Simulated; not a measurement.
# CH₅BClFSSi: a spread of methods and bases, part 2 of 2

Gaussian basis; the settings change from run to run. The steps go on from the part before.

## 7. r2SCAN50/x2c-TZVPPall

This run has coordinates scaled by 0.96, a grid of angular degree 23, D4 dispersion, high accuracy, the search for lower states set to light.

in.yaml

```yaml
crystal:
  periodic: [false, false, false]
  atoms:
    - {symbol: B, position_ang: [0.254623, -1.392902, -0.004884]}
    - {symbol: C, position_ang: [1.145046, -0.503886, 0.787815]}
    - {symbol: S, position_ang: [0.956235, 0.347252, -0.767843]}
    - {symbol: Si, position_ang: [-0.913939, 1.183498, -0.609875]}
    - {symbol: F, position_ang: [-0.791429, 2.536043, -1.304197]}
    - {symbol: Cl, position_ang: [-1.421008, 1.493652, 1.246804]}
    - {symbol: H, position_ang: [0.679246, -2.262720, -0.617821]}
    - {symbol: H, position_ang: [-0.886354, -1.277995, 0.131128]}
    - {symbol: H, position_ang: [0.795167, 0.085045, 1.572362]}
    - {symbol: H, position_ang: [2.163014, -0.720446, 0.867957]}
    - {symbol: H, position_ang: [-1.918009, 0.457739, -1.281673]}
basis:
  gaussian: {orbitals: x2c-TZVPPall, final_grid: {core_spheres: 8, valence_spheres: 7, degree: 23}}
hamiltonian: {xc: {name: r2SCAN50}, dispersion: d4}
accuracy: high
scf: {lower_state_search: light}
output: {forces: true}
```

Launch:

```
$ dft run in.yaml --threads 4 --pin off --events-out ev --progress --plain --max-ram 10444MiB
```

Output, shortened:

```text
Functional definition: r2SCAN50
  name "r2SCAN50"
  cite "Bursch, Neugebauer, Ehlert & Grimme, J. Chem. Phys. 156, 134105 (2022) doi:10.1063/5.0086040"
  cite "Furness, Kaplan, Ning, Perdew & Sun, J. Phys. Chem. Lett. 11, 8208 (2020) doi:10.1021/acs.jpclett.0c02405"
  cite "Furness, Kaplan, Ning, Perdew & Sun, J. Phys. Chem. Lett. 11, 9248 (2020) doi:10.1021/acs.jpclett.0c03077"
  parent r2scan
[...]
4962 factors; integrals over basis functions are off by at most 2.4e-8 eV
[...]
mean field -35835.07632172 eV, -1316.9147649361 hartree, gradient 5.4e-8 eV, S^2 0.000000; 0 other end points of the search recorded, 0 dependent functions left out
[...]
reference -35835.07632228 eV, -1316.9147649567 hartree; 36, 36 occupied and 253, 253 virtual orbitals, 4962 factors
Total energy: -35835.19177262 eV, -1316.9190076784 hartree
Relativity: scalar
[...]
Atom 1 at     1.145046    -0.503886     0.787815 Å, force     0.392828     0.074925     0.634531 eV/Å
Atom 2 at     0.956235     0.347252    -0.767843 Å, force     1.277502     0.251686    -1.219467 eV/Å
Atom 3 at    -0.913939     1.183498    -0.609875 Å, force    -0.338078    -0.776796    -0.164916 eV/Å
Atom 4 at    -0.791429     2.536043    -1.304197 Å, force     0.142716     1.799743    -0.962062 eV/Å
Atom 5 at    -1.421008     1.493652     1.246804 Å, force    -0.504731     0.284122     1.669121 eV/Å
Atom 6 at     0.679246    -2.262720    -0.617821 Å, force     0.359906    -0.842314    -0.544542 eV/Å
Atom 7 at    -0.886354    -1.277995     0.131128 Å, force    -1.014597     0.024198     0.135764 eV/Å
Atom 8 at     0.795167     0.085045     1.572362 Å, force    -0.414878     0.688214     1.085228 eV/Å
Atom 9 at     2.163014    -0.720446     0.867957 Å, force     1.304916    -0.341986     0.194886 eV/Å
Atom 10 at    -1.918009     0.457739    -1.281673 Å, force    -0.732975    -0.532464    -0.507156 eV/Å
Dipole moment:     0.126501     0.034375     0.146620 e Å
```

Run time: 31 s. Hardware: 4 threads of Arm Neoverse V1, shared host; peak memory 2.6 GiB.

Largest force 2.046 eV/Å, dipole 0.94 D.

## 8. BHLYP/cc-pVTZ

This run has coordinates scaled by 1.05, D3(BJ) dispersion.

in.yaml

```yaml
crystal:
  periodic: [false, false, false]
  atoms:
    - {symbol: B, position_ang: [0.278494, -1.523486, -0.005342]}
    - {symbol: C, position_ang: [1.252394, -0.551126, 0.861673]}
    - {symbol: S, position_ang: [1.045882, 0.379807, -0.839828]}
    - {symbol: Si, position_ang: [-0.999621, 1.294451, -0.667050]}
    - {symbol: F, position_ang: [-0.865626, 2.773797, -1.426465]}
    - {symbol: Cl, position_ang: [-1.554227, 1.633682, 1.363692]}
    - {symbol: H, position_ang: [0.742926, -2.474850, -0.675742]}
    - {symbol: H, position_ang: [-0.969449, -1.397807, 0.143422]}
    - {symbol: H, position_ang: [0.869713, 0.093018, 1.719771]}
    - {symbol: H, position_ang: [2.365796, -0.787987, 0.949328]}
    - {symbol: H, position_ang: [-2.097822, 0.500652, -1.401830]}
basis:
  gaussian: {orbitals: cc-pVTZ}
hamiltonian: {xc: {name: BHLYP}, dispersion: d3bj}
output: {forces: true}
```

The command is unchanged.

Output, shortened:

```text
Functional definition: BHLYP
  name "BHLYP"
  cite "Becke, J. Chem. Phys. 98, 1372 (1993) doi:10.1063/1.464304"
  cite "Becke, Phys. Rev. A 38, 3098 (1988) doi:10.1103/PhysRevA.38.3098"
  cite "Lee, Yang & Parr, Phys. Rev. B 37, 785 (1988) doi:10.1103/PhysRevB.37.785"
[...]
1883 factors; their error is unknown
[...]
mean field -35751.04791382 eV, -1313.8267779022 hartree, gradient 4.0e-5 eV, S^2 0.000000; 0 other end points of the search recorded, 0 dependent functions left out
[...]
reference -35751.04811188 eV, -1313.8267851808 hartree; 36, 36 occupied and 226, 226 virtual orbitals, 1883 factors
Total energy: -35751.54964510 eV, -1313.8452161867 hartree
Atom 0 at     0.278494    -1.523486    -0.005342 Å, force     0.263270     0.074506     0.508673 eV/Å
Atom 1 at     1.252394    -0.551126     0.861673 Å, force    -0.168193    -0.163088    -0.176297 eV/Å
Atom 2 at     1.045882     0.379807    -0.839828 Å, force    -1.286635     0.233075     0.964111 eV/Å
Atom 3 at    -0.999621     1.294451    -0.667050 Å, force     0.163887     1.113058    -0.487898 eV/Å
Atom 4 at    -0.865626     2.773797    -1.426465 Å, force    -0.218345    -2.303122     1.248955 eV/Å
Atom 5 at    -1.554227     1.633682     1.363692 Å, force     0.478544    -0.259110    -1.619146 eV/Å
Atom 6 at     0.742926    -2.474850    -0.675742 Å, force    -0.535934     1.226585     0.836048 eV/Å
Atom 7 at    -0.969449    -1.397807     0.143422 Å, force     1.535774    -0.100451    -0.199617 eV/Å
Atom 8 at     0.869713     0.093018     1.719771 Å, force     0.636153    -1.075835    -1.581178 eV/Å
Atom 9 at     2.365796    -0.787987     0.949328 Å, force    -1.933906     0.470877    -0.244994 eV/Å
Atom 10 at    -2.097822     0.500652    -1.401830 Å, force     1.065386     0.783504     0.751343 eV/Å
Dipole moment:     0.104327    -0.137869     0.116904 e Å
```

Run time: 7.5 s. Hardware: 4 threads of Arm Neoverse V1, shared host; peak memory 0.98 GiB.

Largest force 2.629 eV/Å, dipole 1.00 D.

## 9. B97/def2-SVPD

in.yaml

```yaml
crystal:
  periodic: [false, false, false]
  atoms:
    - {symbol: B, position_ang: [0.265232, -1.450940, -0.005088]}
    - {symbol: C, position_ang: [1.192756, -0.524882, 0.820641]}
    - {symbol: S, position_ang: [0.996078, 0.361720, -0.799836]}
    - {symbol: Si, position_ang: [-0.952020, 1.232810, -0.635286]}
    - {symbol: F, position_ang: [-0.824406, 2.641711, -1.358539]}
    - {symbol: Cl, position_ang: [-1.480216, 1.555888, 1.298754]}
    - {symbol: H, position_ang: [0.707548, -2.357000, -0.643564]}
    - {symbol: H, position_ang: [-0.923285, -1.331245, 0.136592]}
    - {symbol: H, position_ang: [0.828299, 0.088589, 1.637877]}
    - {symbol: H, position_ang: [2.253139, -0.750464, 0.904122]}
    - {symbol: H, position_ang: [-1.997926, 0.476812, -1.335076]}
basis:
  gaussian: {orbitals: def2-SVPD}
hamiltonian: {xc: {name: B97}}
output: {forces: true}
```

Same command.

Output, shortened:

```text
Functional definition: B97
  name "B97"
  cite "Becke, J. Chem. Phys. 107, 8554 (1997) doi:10.1063/1.475007"
[...]
      + integral(e_c_pw_opposite_spin*poly(b97_u_opposite, cos0, cos1, cos2))
1621 factors; their error is unknown
[...]
mean field -35732.36285590 eV, -1313.1401146889 hartree, gradient 1.6e-5 eV, S^2 0.000000; 0 other end points of the search recorded, 0 dependent functions left out
[...]
reference -35732.36289411 eV, -1313.1401160929 hartree; 36, 36 occupied and 145, 145 virtual orbitals, 1621 factors
Total energy: -35732.36289411 eV, -1313.1401160929 hartree
Atom 0 at     0.265232    -1.450940    -0.005088 Å, force    -0.098196    -0.276571     0.050122 eV/Å
Atom 1 at     1.192756    -0.524882     0.820641 Å, force     0.040136    -0.232510     0.293037 eV/Å
Atom 2 at     0.996078     0.361720    -0.799836 Å, force     0.438031     0.299163    -0.588771 eV/Å
Atom 3 at    -0.952020     1.232810    -0.635286 Å, force    -0.318730    -1.237913     0.101495 eV/Å
Atom 4 at    -0.824406     2.641711    -1.358539 Å, force     0.119441     1.458845    -0.755520 eV/Å
Atom 5 at    -1.480216     1.555888     1.298754 Å, force    -0.223760     0.151250     0.705853 eV/Å
Atom 6 at     0.707548    -2.357000    -0.643564 Å, force     0.074514    -0.187337    -0.103428 eV/Å
Atom 7 at    -0.923285    -1.331245     0.136592 Å, force    -0.175622    -0.018138     0.033360 eV/Å
Atom 8 at     0.828299     0.088589     1.637877 Å, force    -0.080677     0.162394     0.278628 eV/Å
Atom 9 at     2.253139    -0.750464     0.904122 Å, force     0.309118    -0.075962     0.048572 eV/Å
Atom 10 at    -1.997926     0.476812    -1.335076 Å, force    -0.084255    -0.043221    -0.063348 eV/Å
Dipole moment:     0.113096    -0.020764     0.122572 e Å
```

Run time: 9.5 s. Hardware: 4 threads of Arm Neoverse V1, shared host; peak memory 0.68 GiB.

Largest force 1.647 eV/Å, dipole 0.81 D.

## 10. B97/ANO-RCC-VTZP

in.yaml, as its differences from that of step 9:

```diff
@@ -15,3 +15,3 @@
 basis:
-  gaussian: {orbitals: def2-SVPD}
+  gaussian: {orbitals: ANO-RCC-VTZP}
 hamiltonian: {xc: {name: B97}}
```

The command is unchanged.

Output, shortened:

```text
Functional definition: B97
  name "B97"
  cite "Becke, J. Chem. Phys. 107, 8554 (1997) doi:10.1063/1.475007"
[...]
      + integral(e_c_pw_opposite_spin*poly(b97_u_opposite, cos0, cos1, cos2))
2030 factors; their error is unknown
[...]
mean field -35836.64710298 eV, -1316.9724900826 hartree, gradient 1.0e-5 eV, S^2 0.000000; 0 other end points of the search recorded, 0 dependent functions left out
[...]
reference -35836.64714532 eV, -1316.9724916388 hartree; 36, 36 occupied and 226, 226 virtual orbitals, 2030 factors
Total energy: -35836.64714532 eV, -1316.9724916388 hartree
Relativity: scalar
Atom 0 at     0.265232    -1.450940    -0.005088 Å, force    -0.141056    -0.317851     0.017617 eV/Å
Atom 1 at     1.192756    -0.524882     0.820641 Å, force     0.105340    -0.169204     0.364121 eV/Å
Atom 2 at     0.996078     0.361720    -0.799836 Å, force     0.249273     0.266741    -0.442521 eV/Å
Atom 3 at    -0.952020     1.232810    -0.635286 Å, force    -0.216815    -0.370432    -0.076669 eV/Å
Atom 4 at    -0.824406     2.641711    -1.358539 Å, force     0.031306     0.483902    -0.257958 eV/Å
Atom 5 at    -1.480216     1.555888     1.298754 Å, force    -0.143354     0.097255     0.322438 eV/Å
Atom 6 at     0.707548    -2.357000    -0.643564 Å, force    -0.026475     0.035392     0.039631 eV/Å
Atom 7 at    -0.923285    -1.331245     0.136592 Å, force     0.080582    -0.043074    -0.006666 eV/Å
Atom 8 at     0.828299     0.088589     1.637877 Å, force     0.036898    -0.020532     0.012104 eV/Å
Atom 9 at     2.253139    -0.750464     0.904122 Å, force     0.006468     0.007606     0.017005 eV/Å
Atom 10 at    -1.997926     0.476812    -1.335076 Å, force     0.017832     0.030197     0.010897 eV/Å
Dipole moment:     0.121107    -0.013097     0.124804 e Å
```

It took 26 s on 4 threads of Arm Neoverse V1, shared host; peak memory 1.4 GiB.

Largest force 0.574 eV/Å, dipole 0.84 D.

## 11. All runs side by side

```csv
level,charge,multiplicity,geometry,functions,energy (eV),time
HSE06/def2-TZVPD,1,2,shaken,294,-35722.643,13 s
B2PLYP/cc-pVTZ-DK,0,1,relaxed,262,-35828.013,84 s
r2SCAN0/cc-pVTZ,0,1,shaken,262,-35825.500,43 s
BHLYP/pcseg-2,0,1,shaken,262,-35744.394,10 s
SVWN5/cc-pVTZ-DK,0,1,relaxed,262,-35696.365,2 s
r2SCAN50/x2c-TZVPPall,0,1,scaled,289,-35835.192,31 s
BHLYP/cc-pVTZ,0,1,scaled,262,-35751.550,7.5 s
B97/def2-SVPD,0,1,relaxed,181,-35732.363,9.5 s
B97/ANO-RCC-VTZP,0,1,relaxed,262,-35836.647,26 s
```

## 12. Outcome

What follows sums up all 2 parts.

```
                                         quantity                    value
                                             runs                        9
                                         quickest    SVWN5/cc-pVTZ-DK, 2 s
                                          slowest  B2PLYP/cc-pVTZ-DK, 84 s
spread of total energies, same state and geometry                 140.3 eV
                  dipole, same state and geometry           0.78 to 0.84 D
```

B2PLYP/cc-pVTZ-DK took 42 times as long as SVWN5/cc-pVTZ-DK. The jobs differ in tasks and options as well as level. The totals spread over 140 eV; they can't be compared across methods or bases. Some of these runs are scalar-relativistic and others not, which shifts the totals of all-electron atoms past neon by eV; core potentials, where a basis has them, take the core out of the total altogether. At the PBE0-D4/def2-TZVP geometry and in the same state, runs without warnings or point charges leave forces up to 1.65 eV/Å (B97/def2-SVPD), against 5.7 eV/Å where the atoms were moved. At that geometry and state the dipole changes by 7 % between the lowest and highest value.
